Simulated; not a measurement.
# GaBHCl (triplet): correlated methods under varied settings at distance Ga2–Cl3 = 2.110 Å

What do other methods and options give for GaBHCl (triplet) at this geometry, and how long do they take?

Computed with an electronic-structure code, Gaussian basis. Level: the settings change from run to run.

40 further runs of the same task are left out: 1 for a known fault of the program, 34 that didn't finish, 5 set aside as unsound or not needed.

### Step 1. The geometry

The geometry derives from a PBE0/def2-TZVP stationary point (not a proven minimum). One bond is set to the value named and the two fragments are kept rigid. No spin-orbit coupling is included. The filled d shell of Ga may be among the frozen orbitals whatever the setting's name suggests; the logs give the count.

4 atoms, charge 0, spin multiplicity 3.

Atoms are counted from 1 here; the program's logs count them from 0.

Bond lengths: B1–Ga2 1.909 Å, B1–H4 1.183 Å, Ga2–Cl3 2.110 Å. Angles: Ga2–B1–H4 148.6°, B1–Ga2–Cl3 161.5°.

### Step 2. BCCD on UHF/6-31G

in.yaml

```yaml
crystal:
  periodic: [false, false, false]
  atoms:
    - {symbol: B, position_ang: [0.000000, -0.342826, 2.296381]}
    - {symbol: Ga, position_ang: [0.000000, 0.098129, 0.439441]}
    - {symbol: Cl, position_ang: [0.000000, -0.089117, -1.661752]}
    - {symbol: H, position_ang: [0.000000, 0.023715, 3.421568]}
basis:
  gaussian: {orbitals: 6-31G}
magnetization: {spin_polarized: true, initial_magnetization: 2}
correlation: {method: bccd, electrons: outside_noble_gas}
```

Command:

```sh
dft run in.yaml --threads 1 --pin off --events-out ev --progress --plain --max-ram 2393MiB
```

The program printed, shortened:

```text
Functional definition: HF
  name "HF"
  cite "Fock, Z. Phys. 61, 126 (1930) doi:10.1007/BF01340294"
  parent pbe
[...]
551 factors; integrals over basis functions are off by at most 2.5e-4 eV
[...]
mean field -65514.14466603 eV, -2407.6004093945 hartree, gradient 5.5e-6 eV, S^2 2.024063; 4 other end points of the search recorded, 0 dependent functions left out
determinant -65514.14466603 eV, -2407.6004093945 hartree, with singles and doubles -65517.74506766 eV, -2407.7327217139 hartree
determinant -65512.13443736 eV, -2407.5265348535 hartree, with singles and doubles -65515.42862140 eV, -2407.6475938838 hartree
determinant -65510.99556654 eV, -2407.4846821228 hartree, with singles and doubles -65514.72277779 eV, -2407.6216546098 hartree
20 core orbitals not correlated: weight in the atoms' cores, before any rotation towards them, 0.931 or more for the frozen orbitals, at most 0.062 for the correlated occupied ones
reference -65514.14466603 eV, -2407.6004093945 hartree; 8, 6 occupied and 25, 27 virtual orbitals, 551 factors
second order -2.95563902 eV of doubles, -0.00000000 eV of singles
cycle   1  -3.58795591 eV  change    1.2e-2 eV  update   9.0e-3
[...]
cycle   9  -3.58345581 eV  change    6.3e-6 eV  update   8.2e-6
Total energy: -65517.72812184 eV, -2407.7320989664 hartree
```

Run time: 4.5 s. Hardware: 1 thread of AMD EPYC 7R43, shared host.

From the report: ⟨S²⟩ of the determinant 2.024 (pure triplet: 2.00); correlation -3.5835 eV; largest double amplitude 0.07.

### Step 3. MP2 on UHF/def2-SVP

in.yaml, as its differences from that of step 2:

```diff
@@ -8,4 +8,5 @@
 basis:
-  gaussian: {orbitals: 6-31G}
+  gaussian: {orbitals: def2-SVP}
 magnetization: {spin_polarized: true, initial_magnetization: 2}
-correlation: {method: bccd, electrons: outside_noble_gas}
+correlation: {method: mp2, electrons: outside_noble_gas}
+accuracy: high
```

The command is unchanged.

The program printed:

```text
Functional definition: HF
  name "HF"
  cite "Fock, Z. Phys. 61, 126 (1930) doi:10.1007/BF01340294"
  parent pbe
  exchange = exact_x
  correlation = 0
1275 factors; integrals over basis functions are off by at most 4.6e-9 eV
mean field evaluation 1: about -65511.8006 eV, gradient 1.1e1 eV
mean field evaluation 2: about -65511.8317 eV, gradient 1.1e1 eV
mean field evaluation 4: about -65513.0638 eV, gradient 2.2e0 eV
mean field evaluation 8: about -65513.1213 eV, gradient 3.0e-1 eV
mean field evaluation 16: about -65513.1234 eV, gradient 2.6e-7 eV
mean field -65513.12337382 eV, -2407.5628775980 hartree, gradient 2.7e-8 eV, S^2 2.023597; 2 other end points of the search recorded, 0 dependent functions left out
20 core orbitals not correlated: weight in the atoms' cores, before any rotation towards them, 0.961 or more for the frozen orbitals, at most 0.036 for the correlated occupied ones
reference -65513.12337382 eV, -2407.5628775980 hartree; 8, 6 occupied and 41, 43 virtual orbitals, 1275 factors
second order -6.54077240 eV of doubles, -0.00000000 eV of singles
Total energy: -65519.66414622 eV, -2407.8032465502 hartree
```

Wall time 2.6 s (1 thread of AMD EPYC 7R43, shared host).

From the report: ⟨S²⟩ of the determinant 2.024 (pure triplet: 2.00).

### Step 4. MRCISD+Q(10,7)/STO-3G

in.yaml, as its differences from that of step 3:

```diff
@@ -8,5 +8,4 @@
 basis:
-  gaussian: {orbitals: def2-SVP}
-magnetization: {spin_polarized: true, initial_magnetization: 2}
-correlation: {method: mp2, electrons: outside_noble_gas}
-accuracy: high
+  gaussian: {orbitals: STO-3G}
+magnetization: {spin_polarized: false, initial_magnetization: 2}
+correlation: {method: fic_mrcisd_q, electrons: valence, active_space: {window: {electrons: 10, orbitals: 7}}}
```

Same command.

The program printed, shortened:

```text
Functional definition: HF
  name "HF"
  cite "Fock, Z. Phys. 61, 126 (1930) doi:10.1007/BF01340294"
  parent pbe
[...]
350 factors; integrals over basis functions are off by at most 2.0e-4 eV
[...]
mean field -64774.44727891 eV, -2380.4170318026 hartree, gradient 7.7e-6 eV, S^2 2.000000; 18 other end points of the search recorded, 0 dependent functions left out
reference -64774.44727891 eV, -2380.4170318026 hartree; 28, 26 occupied and 5, 7 virtual orbitals, 350 factors
state -64775.56132796 eV, -2380.4579723500 hartree
contracted CI cycle   1: correlation 0.00000000 eV, 0.0000000000 hartree, residual 8.30e0 eV
contracted CI cycle   2: correlation -1.89151296 eV, -0.0695118190 hartree, residual 2.21e0 eV
contracted CI cycle   3: correlation -2.05633003 eV, -0.0755687348 hartree, residual 7.41e-1 eV
[...]
contracted CI cycle   8: correlation -2.08082680 eV, -0.0764689746 hartree, residual 3.40e-2 eV
contracted CI cycle   9: correlation -2.08087473 eV, -0.0764707358 hartree, residual 2.18e-2 eV
contracted CI cycle  10: correlation -2.08089422 eV, -0.0764714521 hartree, residual 1.49e-2 eV
contracted CI cycle  11: correlation -2.08090391 eV, -0.0764718082 hartree, residual 1.13e-2 eV
contracted CI cycle  12: correlation -2.08090911 eV, -0.0764719995 hartree, residual 7.38e-3 eV
contracted CI cycle  13: correlation -2.08091132 eV, -0.0764720806 hartree, residual 4.96e-3 eV
contracted CI cycle  14: correlation -2.08091239 eV, -0.0764721198 hartree, residual 3.70e-3 eV
contracted CI cycle  15: correlation -2.08091295 eV, -0.0764721402 hartree, residual 2.41e-3 eV
contracted CI cycle  16: correlation -2.08091315 eV, -0.0764721476 hartree, residual 1.31e-3 eV
state -64775.56132796 eV, -2380.4579723500 hartree; corrected -64777.83010958 eV, -2380.5413485368 hartree
Total energy: -64777.83010958 eV, -2380.5413485368 hartree
```

It took 15 s on 1 thread of AMD EPYC 7R43, shared host.

From the report: 220 determinants; active occupations 2.00, 2.00, 2.00, 1.80, 1.00, 1.00, 0.20.

### Step 5. CCSD on UHF/cc-pVDZ

in.yaml

```yaml
crystal:
  periodic: [false, false, false]
  atoms:
    - {symbol: B, position_ang: [0.000000, -0.342826, 2.296381]}
    - {symbol: Ga, position_ang: [0.000000, 0.098129, 0.439441]}
    - {symbol: Cl, position_ang: [0.000000, -0.089117, -1.661752]}
    - {symbol: H, position_ang: [0.000000, 0.023715, 3.421568]}
basis:
  gaussian: {orbitals: cc-pVDZ}
magnetization: {spin_polarized: true, initial_magnetization: 2}
correlation: {method: ccsd, electrons: valence}
accuracy: high
scf: {lower_state_search: full}
```

The command is unchanged.

The program printed, shortened:

```text
Functional definition: HF
  name "HF"
  cite "Fock, Z. Phys. 61, 126 (1930) doi:10.1007/BF01340294"
  parent pbe
[...]
1328 factors; integrals over basis functions are off by at most 4.4e-9 eV
[...]
mean field -65523.62945539 eV, -2407.9489689743 hartree, gradient 2.4e-8 eV, S^2 2.023871; 8 other end points of the search recorded, 0 dependent functions left out
determinant -65523.62945539 eV, -2407.9489689743 hartree, with singles and doubles -65531.65222424 eV, -2408.2438002916 hartree
determinant -65521.53709753 eV, -2407.8720762412 hartree, with singles and doubles -65529.28096631 eV, -2408.1566581701 hartree
determinant -65520.36788233 eV, -2407.8291083753 hartree, with singles and doubles -65528.51934730 eV, -2408.1286691877 hartree
15 core orbitals not correlated: weight in the atoms' cores, before any rotation towards them, 1.000 or more for the frozen orbitals, at most 0.000 for the correlated occupied ones
reference -65523.62945539 eV, -2407.9489689743 hartree; 13, 11 occupied and 36, 38 virtual orbitals, 1328 factors
second order -7.11491391 eV of doubles, -0.00000000 eV of singles
cycle   1  -8.02287658 eV  change   -1.1e-4 eV  update   9.6e-4
[...]
cycle  20  -8.02313172 eV  change  -7.1e-10 eV  update   1.8e-9
Total energy: -65531.65258711 eV, -2408.2438136267 hartree
```

It took 27 s on 1 thread of AMD EPYC 7R43, shared host; peak memory 0.32 GiB.

From the report: ⟨S²⟩ of the determinant 2.024 (pure triplet: 2.00); correlation -8.0231 eV; T1 0.014; largest double amplitude 0.07.

### Step 6. CCSD on UHF/cc-pVDZ

in.yaml, as its differences from that of step 5:

```diff
@@ -10,4 +10,4 @@
 magnetization: {spin_polarized: true, initial_magnetization: 2}
-correlation: {method: ccsd, electrons: valence}
+correlation: {method: ccsd, electrons: outside_noble_gas, diis_vectors: 4}
 accuracy: high
-scf: {lower_state_search: full}
+output: {forces: true}
```

Same command.

The program printed, shortened:

```text
Functional definition: HF
  name "HF"
  cite "Fock, Z. Phys. 61, 126 (1930) doi:10.1007/BF01340294"
  parent pbe
[...]
1328 factors; integrals over basis functions are off by at most 4.4e-9 eV
[...]
mean field -65523.62945539 eV, -2407.9489689743 hartree, gradient 2.4e-8 eV, S^2 2.023871; 4 other end points of the search recorded, 0 dependent functions left out
determinant -65523.62945539 eV, -2407.9489689743 hartree, with singles and doubles -65531.09467744 eV, -2408.2233108244 hartree
determinant -65521.53709752 eV, -2407.8720762409 hartree, with singles and doubles -65528.72666423 eV, -2408.1362879441 hartree
determinant -65520.36788233 eV, -2407.8291083753 hartree, with singles and doubles -65527.97212186 eV, -2408.1085590237 hartree
20 core orbitals not correlated: weight in the atoms' cores, before any rotation towards them, 0.969 or more for the frozen orbitals, at most 0.029 for the correlated occupied ones
reference -65523.62945539 eV, -2407.9489689743 hartree; 8, 6 occupied and 36, 38 virtual orbitals, 1328 factors
second order -6.55666855 eV of doubles, -0.00000000 eV of singles
cycle   1  -7.46552162 eV  change   -3.0e-4 eV  update   8.9e-4
[...]
cycle  23  -7.46573567 eV  change   1.5e-10 eV  update   1.1e-9
[...]
Total energy: -65531.09519106 eV, -2408.2233296997 hartree
Atom 0 at     0.000000    -0.342826     2.296381 Å, force     0.000000    -0.184727     0.265553 eV/Å
Atom 1 at     0.000000     0.098129     0.439441 Å, force     0.000000     0.172659     0.012740 eV/Å
Atom 2 at     0.000000    -0.089117    -1.661752 Å, force    -0.000000    -0.055927    -0.652685 eV/Å
Atom 3 at     0.000000     0.023715     3.421568 Å, force    -0.000000     0.067995     0.374392 eV/Å
Dipole moment:    -0.000000     0.113889    -0.091671 e Å
```

Wall time 30 s (1 thread of AMD EPYC 7R43, shared host); peak memory 0.34 GiB.

From the report: ⟨S²⟩ of the determinant 2.024 (pure triplet: 2.00); correlation -7.4657 eV; T1 0.016; largest double amplitude 0.07.

### Step 7. BCCD on UHF/STO-3G

in.yaml, as its differences from that of step 6:

```diff
@@ -8,6 +8,5 @@
 basis:
-  gaussian: {orbitals: cc-pVDZ}
+  gaussian: {orbitals: STO-3G}
 magnetization: {spin_polarized: true, initial_magnetization: 2}
-correlation: {method: ccsd, electrons: outside_noble_gas, diis_vectors: 4}
-accuracy: high
-output: {forces: true}
+hamiltonian: {pseudopotentials: {relativity: scalar}}
+correlation: {method: bccd, electrons: valence, diis_vectors: 4}
```

Launched as before.

The program printed, shortened:

```text
Functional definition: HF
  name "HF"
  cite "Fock, Z. Phys. 61, 126 (1930) doi:10.1007/BF01340294"
  parent pbe
[...]
351 factors; integrals over basis functions are off by at most 2.0e-4 eV
[...]
mean field -65204.81970222 eV, -2396.2329266423 hartree, gradient 2.0e-6 eV, S^2 2.688397; 37 other end points of the search recorded, 0 dependent functions left out
determinant -65204.81970222 eV, -2396.2329266423 hartree, with singles and doubles -65207.35459993 eV, -2396.3260824150 hartree
determinant -65204.81454901 eV, -2396.2327372654 hartree, with singles and doubles -65207.34775793 eV, -2396.3258309762 hartree
determinant -65204.44166719 eV, -2396.2190341111 hartree, with singles and doubles -65207.18727595 eV, -2396.3199333720 hartree
determinant -65204.27871564 eV, -2396.2130457523 hartree, with singles and doubles -65207.29120704 eV, -2396.3237527693 hartree
[...]
determinant -65203.93587258 eV, -2396.2004465022 hartree, with singles and doubles -65207.16812005 eV, -2396.3192294058 hartree
determinant -65203.78511121 eV, -2396.1949061239 hartree, with singles and doubles -65206.95167792 eV, -2396.3112753043 hartree
determinant -65203.72441194 eV, -2396.1926754669 hartree, with singles and doubles -65206.95862362 eV, -2396.3115305542 hartree
15 core orbitals not correlated: weight in the atoms' cores, before any rotation towards them, 0.999 or more for the frozen orbitals, at most 0.001 for the correlated occupied ones
reference -65204.81970222 eV, -2396.2329266423 hartree; 13, 11 occupied and 5, 7 virtual orbitals, 351 factors
second order -1.36241705 eV of doubles, -0.00000000 eV of singles
cycle   1  -2.73713660 eV  change   -1.4e-1 eV  update   1.1e-1
[...]
cycle 195  -2.51794454 eV  change    2.6e-5 eV  update   5.0e-6
WARN: the results are in doubt because among natural orbitals the method converges to other amplitudes
Total energy: -65207.33764676 eV, -2396.3254593974 hartree
Relativity: scalar
In doubt: among natural orbitals the method converges to other amplitudes
```

Wall time 39 s (1 thread of AMD EPYC 7R43, shared host).

From the report: ⟨S²⟩ of the determinant 2.688 (pure triplet: 2.00); correlation -2.5179 eV; largest double amplitude 0.17. The determinant is far from a pure spin state, so its energy mixes those of several spin states (harmless only where they are near-degenerate, as at dissociation). The program marks this result as in doubt; its last lines say why.

### Step 8. The runs in one table

Where basis and cores are those of an earlier UCCSDT(Q)/cc-pVDZ run (-65531.3634 eV), and the state is the same kind, the miss against it is given. † marks a result that the program doubts.

| level | correlated | functions | energy (eV) | from UCCSDT(Q) (meV) | time |
| --- | --- | --- | --- | --- | --- |
| BCCD on UHF/6-31G | outside noble gas | 53 | -65517.7281 |  | 4.5 s |
| MP2 on UHF/def2-SVP | outside noble gas | 69 | -65519.6641 |  | 2.6 s |
| MRCISD+Q(10,7)/STO-3G | valence | 33 | -64777.8301 |  | 15 s |
| CCSD on UHF/cc-pVDZ | valence | 64 | -65531.6526 |  | 27 s |
| CCSD on UHF/cc-pVDZ | outside noble gas | 64 | -65531.0952 | 268.2 | 30 s |
| BCCD on UHF/STO-3G (relativity set) † | valence | 33 | -65207.3376 |  | 39 s |

### Step 9. Outcome

```
quantity                                        value
    runs                                            6
quickest                   MP2 on UHF/def2-SVP, 2.6 s
 slowest  BCCD on UHF/STO-3G (relativity set) †, 39 s
```

**Reading.** Total energies in different bases, with other cores or another treatment of relativity can't be set against each other. BCCD on UHF/STO-3G (relativity set) † took 15 times as long as MP2 on UHF/def2-SVP; the jobs differ in more than the method.
